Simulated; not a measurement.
# CaMnO3: magnetic states, part 3 of 4

The task, for CaMnO3: find which magnetic order is lowest.

DFT PBE, scalar-relativistic, plane waves, PAW for the base; runs at other levels say so in their headings and inputs. The steps go on from the part before.

## 7. Start: ferromagnetic, with U = 4 eV

Input file input.yaml:

```yaml
crystal:
  lattice:
    - [3.801716, 0.0, 0.0]
    - [0.0, 3.801716, 0.0]
    - [0.0, 0.0, 3.801716]
  atoms:
    - { symbol: Ca, position: [0.5, 0.5, 0.5] }
    - { symbol: Mn, position: [0.0, 0.0, 0.0], spin: 4.0 }
    - { symbol: O, position: [0.5, 0.0, 0.0] }
    - { symbol: O, position: [0.0, 0.5, 0.0] }
    - { symbol: O, position: [0.0, 0.0, 0.5] }
basis:
  ecutwfc: 420
kpoints:
  mp_grid: { grid: [10, 10, 10] }
hamiltonian:
  xc: pbe
  hubbard: { sites: [{ species: Mn, l: d, u_eff: 4.0 }] }
scf:
  occupations: { method: gaussian, width: 0.05 }
output:
  forces: true
  stress: true
  eigenvalues: true
  populations: true
magnetization:
  spin_polarized: true
```

Command:

```
$ dft run input.yaml --threads 1 --pin off --max-ram 2560MiB --backend cpu --events-out ev --progress --plain --runs-dir out
```

The program printed:

```text
Warning: RAYON_NUM_THREADS=1 ignored (pool sized by the plan → 1); use --threads N
Ca: projections on atomic orbitals take those of the free atom [Ne] 3s2 3p6 4s2, of charge +0.00 (hamiltonian.pseudopotentials.projection_atoms); the dataset's partial waves leave at most 2.9e-7 of an orbital's norm unspanned inside its sphere
Mn: projections on atomic orbitals take those of the free atom [Ne] 3s2 3p6 3d5 4s2, of charge +0.00 (hamiltonian.pseudopotentials.projection_atoms); the dataset's partial waves leave at most 9.0e-7 of an orbital's norm unspanned inside its sphere
O: projections on atomic orbitals take those of the free atom [He] 2s2 2p4, of charge +0.00 (hamiltonian.pseudopotentials.projection_atoms); the dataset's partial waves leave at most 1.9e-8 of an orbital's norm unspanned inside its sphere
Engine: dft, x86_64-unknown-linux-gnu
Pseudopotentials: kind: paw
Pseudopotential: Ca, paw, valence charge 10, recommended cutoff 420 eV (normal), Ca.paw
Pseudopotential: Mn, paw, valence charge 15, recommended cutoff 420 eV (normal), Mn.paw
Pseudopotential: O, paw, valence charge 6, recommended cutoff 420 eV (normal), O.paw
Functional definition: PBE
  parameter kappa = 0.804
  parameter beta = 0.06672455060314922
  exchange = pbe_x(kappa = kappa, mu = beta*pi^2/3)
  correlation = pbe_c(beta = beta)
Crystal: 5 atoms, lattice volume = 54.946 Å³
Basis set: ecut = 420 eV, 1045 PW (Γ), exchange–correlation on 54×54×54 points (8 copies of the dense FFT grid, shifted against one another)
Bands: 29, of which v1, the nominal top of the filled ones, is band 22 counted from 1 (21 counted from 0)
Symmetry: 48 space group operations
Space group: Pm-3m (ITA 221), of the structure as read, at distance tolerance 3.8e-5 Å
Magnetic group: BNS 221.92 (UNI 1594), of the structure as read, at distance tolerance 3.8e-5 Å
k-points: 56 of 1000
Non-local potential: Ca, projectors of the file, l = 0: 3, l = 1: 2, l = 2: 2
Non-local potential: Mn, projectors of the file, l = 0: 3, l = 1: 2, l = 2: 3, l = 3: 1
Non-local potential: O, projectors of the file, l = 0: 2, l = 1: 2, l = 2: 1
PAW form: soft (Blöchl's): semilocal exchange-correlation on the pseudo side does not see the compensation charge
PAW one-centre angular grid: Ca, 110 points (default); XC on 64 Gauss nodes
PAW one-centre angular grid: Mn, 590 points (default); XC on 64 Gauss nodes
PAW one-centre angular grid: O, 110 points (default); XC on 64 Gauss nodes
Initial density: superposition of atomic densities (chi_scale 0.1, normalization cell, long waves kept (reshape's long-wave potential 0.00 eV rms))
Starting moments: Σ|m| = 4 μB on 1 of 5 sites
Initial wavefunctions: pseudopotential atomic-orbital guess
Functional: x = pbe(κ = 0.804, μ = 0.2195149727645171), c = pbe(β = 0.06672455060314922)
SCF iter   1: F=—  HF=-7419.192648 eV  |F-HF|=—  |Δ(HF+E_count)|=         —  Δρ=7.52e-2 (↑7.52e-2 ↓5.99e-2)  dr2=8.36e0  dr2_m=1.84e-1  M=3.619 μB ∫|m|=4.111 μB  β_m=1.00  ethr=3.10e-3  ⟨swp⟩=7.5  Hψ=15356  notcnv=0
preconditioner: auto → Kerker (q_TF=auto, 2.619 Å⁻¹)  [metal: Δε(μ)=0.007 eV  Ē_g=13.082 eV  σ=0.050 eV  W_gap=0.08  n_scr=18 (ndim 8)  ℏωp=28.8 eV  f_vac=0.000  D(μ)=2.45/eV (n_scr^D=18)]
spin=Collinear: Kerker preconditioning applied to the charge; magnetization (m = ρ↑ − ρ↓) channel mixes plain (no charge-response kernel on spin).
SCF iter   2: F=—  HF=-7418.468141 eV  |F-HF|=—  |Δ(HF+E_count)|=   7.25e-1  Δρ=2.89e-2 (↑2.89e-2 ↓2.01e-2)  dr2=8.98e-1  dr2_m=6.56e-2  M=3.245 μB ∫|m|=4.005 μB  β_m=0.30  ethr=3.10e-3  ⟨swp⟩=3.0  Hψ=7393  notcnv=0  defer=243
SCF iter   3: F=—  HF=-7418.634268 eV  |F-HF|=—  |Δ(HF+E_count)|=   1.66e-1  Δρ=2.22e-2 (↑2.22e-2 ↓1.53e-2)  dr2=5.43e-1  dr2_m=4.17e-2  M=3.229 μB ∫|m|=3.958 μB  β_m=0.30  ethr=2.09e-3  ⟨swp⟩=2.4  Hψ=4442  notcnv=0  defer=247
SCF iter   4: F=—  HF=-7418.722153 eV  |F-HF|=—  |Δ(HF+E_count)|=   8.79e-2  Δρ=1.29e-2 (↑1.29e-2 ↓1.16e-2)  dr2=2.11e-1  dr2_m=4.93e-3  M=3.315 μB ∫|m|=3.999 μB  β_m=1.00  ethr=1.26e-3  ⟨swp⟩=3.5  Hψ=6810  notcnv=0  defer=280
SCF iter   5: F=—  HF=-7418.783909 eV  |F-HF|=—  |Δ(HF+E_count)|=   6.18e-2  Δρ=1.98e-2 (↑1.98e-2 ↓6.93e-3)  dr2=2.86e-1  dr2_m=4.38e-2  M=3.155 μB ∫|m|=3.835 μB  β_m=0.30  ethr=4.90e-4  ⟨swp⟩=2.9  Hψ=6779  notcnv=0  defer=291
SCF iter   6: F=—  HF=-7418.806113 eV  |F-HF|=—  |Δ(HF+E_count)|=   2.22e-2  Δρ=7.48e-3 (↑7.48e-3 ↓4.18e-3)  dr2=1.27e-2  dr2_m=1.63e-2  M=3.176 μB ∫|m|=3.831 μB  β_m=1.00  ethr=4.90e-4  ⟨swp⟩=2.5  Hψ=4506  notcnv=0  defer=294
SCF iter   7: F=—  HF=-7418.839978 eV  |F-HF|=—  |Δ(HF+E_count)|=   3.39e-2  Δρ=5.84e-3 (↑5.84e-3 ↓1.25e-3)  dr2=2.65e-2  dr2_m=3.25e-3  M=3.162 μB ∫|m|=3.778 μB  β_m=0.30  ethr=2.95e-5  ⟨swp⟩=2.1  Hψ=4442  notcnv=0  defer=295
SCF iter   8: F=—  HF=-7418.854147 eV  |F-HF|=—  |Δ(HF+E_count)|=   1.42e-2  Δρ=2.81e-3 (↑2.81e-3 ↓1.99e-3)  dr2=1.17e-3  dr2_m=2.71e-3  M=3.172 μB ∫|m|=3.763 μB  β_m=0.30  ethr=2.95e-5  ⟨swp⟩=2.1  Hψ=5157  notcnv=0  defer=297
Mixer restart at iter 8: flushing history
spin-set hold released at iteration 8 (site moments contracting): the magnetisation degrees of freedom join the quasi-Newton model from the next iteration; the mixer history was flushed
SCF iter   9: F=—  HF=-7418.864622 eV  |F-HF|=—  |Δ(HF+E_count)|=   1.05e-2  Δρ=3.60e-3 (↑3.60e-3 ↓2.36e-3)  dr2=1.70e-3  dr2_m=4.35e-3  M=3.172 μB ∫|m|=3.738 μB  β_m=0.44  ethr=2.72e-6  ⟨swp⟩=1.7  Hψ=3991  notcnv=0  defer=294
SCF iter  10: F=—  HF=-7418.884435 eV  |F-HF|=—  |Δ(HF+E_count)|=   1.98e-2  Δρ=3.54e-3 (↑1.82e-3 ↓3.54e-3)  dr2=1.38e-3  dr2_m=3.51e-3  M=3.192 μB ∫|m|=3.671 μB  β_m=0.70  ethr=2.72e-6  ⟨swp⟩=2.3  Hψ=5978  notcnv=0  defer=290
SCF iter  11: F=—  HF=-7418.889721 eV  |F-HF|=—  |Δ(HF+E_count)|=   5.29e-3  Δρ=3.61e-3 (↑3.61e-3 ↓1.13e-3)  dr2=3.10e-3  dr2_m=2.71e-3  M=3.213 μB ∫|m|=3.629 μB  β_m=0.85  ethr=2.72e-6  ⟨swp⟩=2.1  Hψ=6249  notcnv=0  defer=284
SCF iter  12: F=—  HF=-7418.891061 eV  |F-HF|=—  |Δ(HF+E_count)|=   1.34e-3  Δρ=8.74e-4 (↑3.15e-4 ↓8.74e-4)  dr2=2.61e-4  dr2_m=1.55e-4  M=3.236 μB ∫|m|=3.611 μB  β_m=0.93  ethr=2.72e-6  ⟨swp⟩=2.1  Hψ=5903  notcnv=0  defer=287
SCF iter  13: F=—  HF=-7418.891169 eV  |F-HF|=—  |Δ(HF+E_count)|=   1.08e-4  Δρ=1.50e-4 (↑1.50e-4 ↓8.70e-5)  dr2=1.90e-5  dr2_m=3.46e-6  M=3.242 μB ∫|m|=3.603 μB  β_m=0.88  ethr=6.07e-7  ⟨swp⟩=2.0  Hψ=4164  notcnv=0  defer=285
SCF iter  14: F=—  HF=-7418.891166 eV  |F-HF|=—  |Δ(HF+E_count)|=   3.34e-6  Δρ=6.47e-5 (↑6.07e-5 ↓6.47e-5)  dr2=4.51e-6  dr2_m=2.84e-7  M=3.242 μB ∫|m|=3.604 μB  β_m=0.94  ethr=4.42e-8  ⟨swp⟩=2.0  Hψ=5336  notcnv=0  defer=289
SCF iter  15: F=—  HF=-7418.891166 eV  |F-HF|=—  |Δ(HF+E_count)|=   4.68e-7  Δρ=3.24e-5 (↑3.24e-5 ↓1.27e-5)  dr2=8.93e-7  dr2_m=8.98e-8  M=3.242 μB ∫|m|=3.604 μB  β_m=0.97  ethr=1.05e-8  ⟨swp⟩=1.7  Hψ=3566  notcnv=0  defer=289
SCF iter  16: F=—  HF=-7418.891165 eV  |F-HF|=—  |Δ(HF+E_count)|=   9.21e-8  Δρ=1.03e-5 (↑1.03e-5 ↓7.51e-6)  dr2=2.09e-7  dr2_m=1.51e-9  M=3.242 μB ∫|m|=3.604 μB  β_m=0.98  ethr=2.08e-9  ⟨swp⟩=2.1  Hψ=4378  notcnv=0  defer=289
SCF iter  17: F=-7418.891165 eV  HF=-7418.891165 eV  |F-HF|=2.67e-9  |Δ(HF+E_count)|=   3.04e-8  Δρ=1.63e-6 (↑1.50e-6 ↓1.63e-6)  dr2=6.06e-9  dr2_m=5.18e-10  M=3.242 μB ∫|m|=3.604 μB  ethr=2.33e-10  ⟨swp⟩=8.5  Hψ=12195  notcnv=0
SCF 1 converged in 17 iterations: F = -7418.891165 eV  dr2 = 6.06e-9
the search or the solves at the SCF's close seem to have found levels that the self-consistency loop had missed (the run counts 2). By its estimate they hold under 1e-12 electrons; where the run keeps them, the occupations were computed again with them
SCF converged after 17 iterations
Magnetization: 3.2422 μB (23.1211 up, 19.8789 down)
Absolute magnetization: 3.6289 μB (∫|ρ↑−ρ↓|, with the PAW one-centre terms)
Spin contamination: 0.1237 ħ² per cell (⟨S²⟩ above its minimum at these occupations)
Per-site moments (μB) at R_I (Å): [(0.009032607365965136, 1.1088904050449762), (2.7580587208661895, 0.784103925), (0.009484329899580837, 0.784103925), (0.009484329899581086, 0.784103925), (0.009484329899580425, 0.784103925)]
Free energy (F): -7418.891165 eV
Harris-Foulkes:  -7418.891165 eV  (|F-HF|=2.67e-9)
Internal energy: -7418.889374 eV  (E = F + TS)
E sigma→0 (E₀):  -7418.890270 eV
Entropy (-TS):   -0.001791 eV (-0.358 meV/atom)
Fermi energy:    9.628774 eV
--- Per-component energies (eV) ---
  E_band       = -399.593859
  E_kinetic    = 1102.221393
  E_local      = -3823.395316  (includes V_loc(G=0)·N_el)
  E_nonlocal   = 445.163855
  E_hartree    = 1470.893591
  E_xc         = -473.146528
  E_vxc        = -600.357123  (∫ρ·V_xc dr)
  E_hubbard    = 2.529577  (on-site DFT+U / exact-exchange correction)
  E_vhub       = -5.009629  (the Hubbard potential's part of the band-sum identity)
  E_paw        = -2627.322266  (= ΣΔE_a)
  E_vpaw       = -460.010431  (= ΣTr[D̂ρ^β])
  E_aug_tail   = 0.007412  (compensation charges beyond the density's cutoff)
  E_ewald      = -3515.841093
  E_smearing   = -0.001791  (= −TS)
  E_closure    = 0.000000  (closes the sum)
  Σ components = -7418.891165   (vs F -7418.891165, Δ=0.00e0)
--- Forces (eV/Å), atoms counted from 1 ---
  atom   1  Ca     0.00000000     0.00000000     0.00000000
  atom   2  Mn     0.00000000     0.00000000     0.00000000
  atom   3  O     -0.00000000    -0.00000000     0.00000000
  atom   4  O      0.00000000    -0.00000000     0.00000000
  atom   5  O      0.00000000     0.00000000     0.00000000
  max |Σ_I F_I| component: 3.23e-29 eV/Å
--- Stress (GPa, compression-positive) ---
       -0.632945      -0.000000       0.000000
        0.000000      -0.632945       0.000000
        0.000000       0.000000      -0.632945
  P = ⅓ Tr σ = -0.6329 GPa (-6.329 kbar)
--- Band table (eV; the first three rows and the last of 112) ---
  k-point 0 ↑: bands = ["-72.1266", "-40.8059", "-40.8059", "-40.8059", "-29.2496", "-10.2154", "-10.2154", "-10.2154", "-8.5996", "-7.0539", "-7.0539", "4.9305", "4.9305", "4.9305", "5.5861", "5.5861", "5.5861", "8.3993", "8.3993", "8.3993", "8.9004", "8.9004", "9.0293", "9.0293", "9.0293", "14.6913", "14.6913", "15.5095", "16.2693"]
  k-point 1 ↑: bands = ["-72.1266", "-40.8063", "-40.8058", "-40.8058", "-29.2487", "-10.2607", "-10.2140", "-10.2140", "-8.5223", "-7.0497", "-7.0469", "4.8058", "4.8058", "4.9333", "5.3648", "5.6689", "5.6689", "8.2316", "8.3084", "8.4316", "8.4316", "8.9022", "9.0293", "9.0293", "9.7827", "14.8096", "14.8393", "15.7367", "16.2709"]
  k-point 2 ↑: bands = ["-72.1266", "-40.8075", "-40.8057", "-40.8057", "-29.2465", "-10.3678", "-10.2104", "-10.2104", "-8.3202", "-7.0388", "-7.0378", "4.5689", "4.5689", "4.8376", "4.9405", "5.7927", "5.7927", "7.6327", "8.0890", "8.5128", "8.5128", "8.9052", "9.0389", "9.0389", "10.5658", "15.1378", "15.2156", "16.2752", "16.3528"]
  k-point 55 ↓: bands = ["-68.5543", "-37.3321", "-37.3321", "-37.3321", "-29.2178", "-10.2966", "-10.2966", "-10.2966", "-7.0265", "-7.0265", "-7.0265", "3.4824", "5.0534", "5.0534", "5.5414", "5.5414", "5.5414", "9.8020", "9.8020", "9.8020", "13.6510", "13.6510", "13.6510", "15.8218", "15.8218", "15.8218", "15.9232", "15.9232", "17.1716"]
Occupation matrices written to <dir>
--- Löwdin populations: 5 sites ---
  site symbol       q [e]    m [muB]
     0     Ca      8.3069     0.0149
     1     Mn     13.5895     3.0847
     2      O      6.9128     0.0360
     3      O      6.9128     0.0360
     4      O      6.9128     0.0360
  spilling = 0.008493 (of n_electrons = 43.000000)
```

Wall time 20 s (1 thread of AMD EPYC 7B13 (Zen 3), shared host); peak memory 0.54 GiB.

Result: -1483.7781 eV/atom at zero smearing, pressure -0.63 GPa and no gap on the mesh. Site moments in spheres: Mn +2.76 μB; cell moment 3.24 μB. The log warns that the count of filled bands differs between k-points.

[end of part 3 of 4]
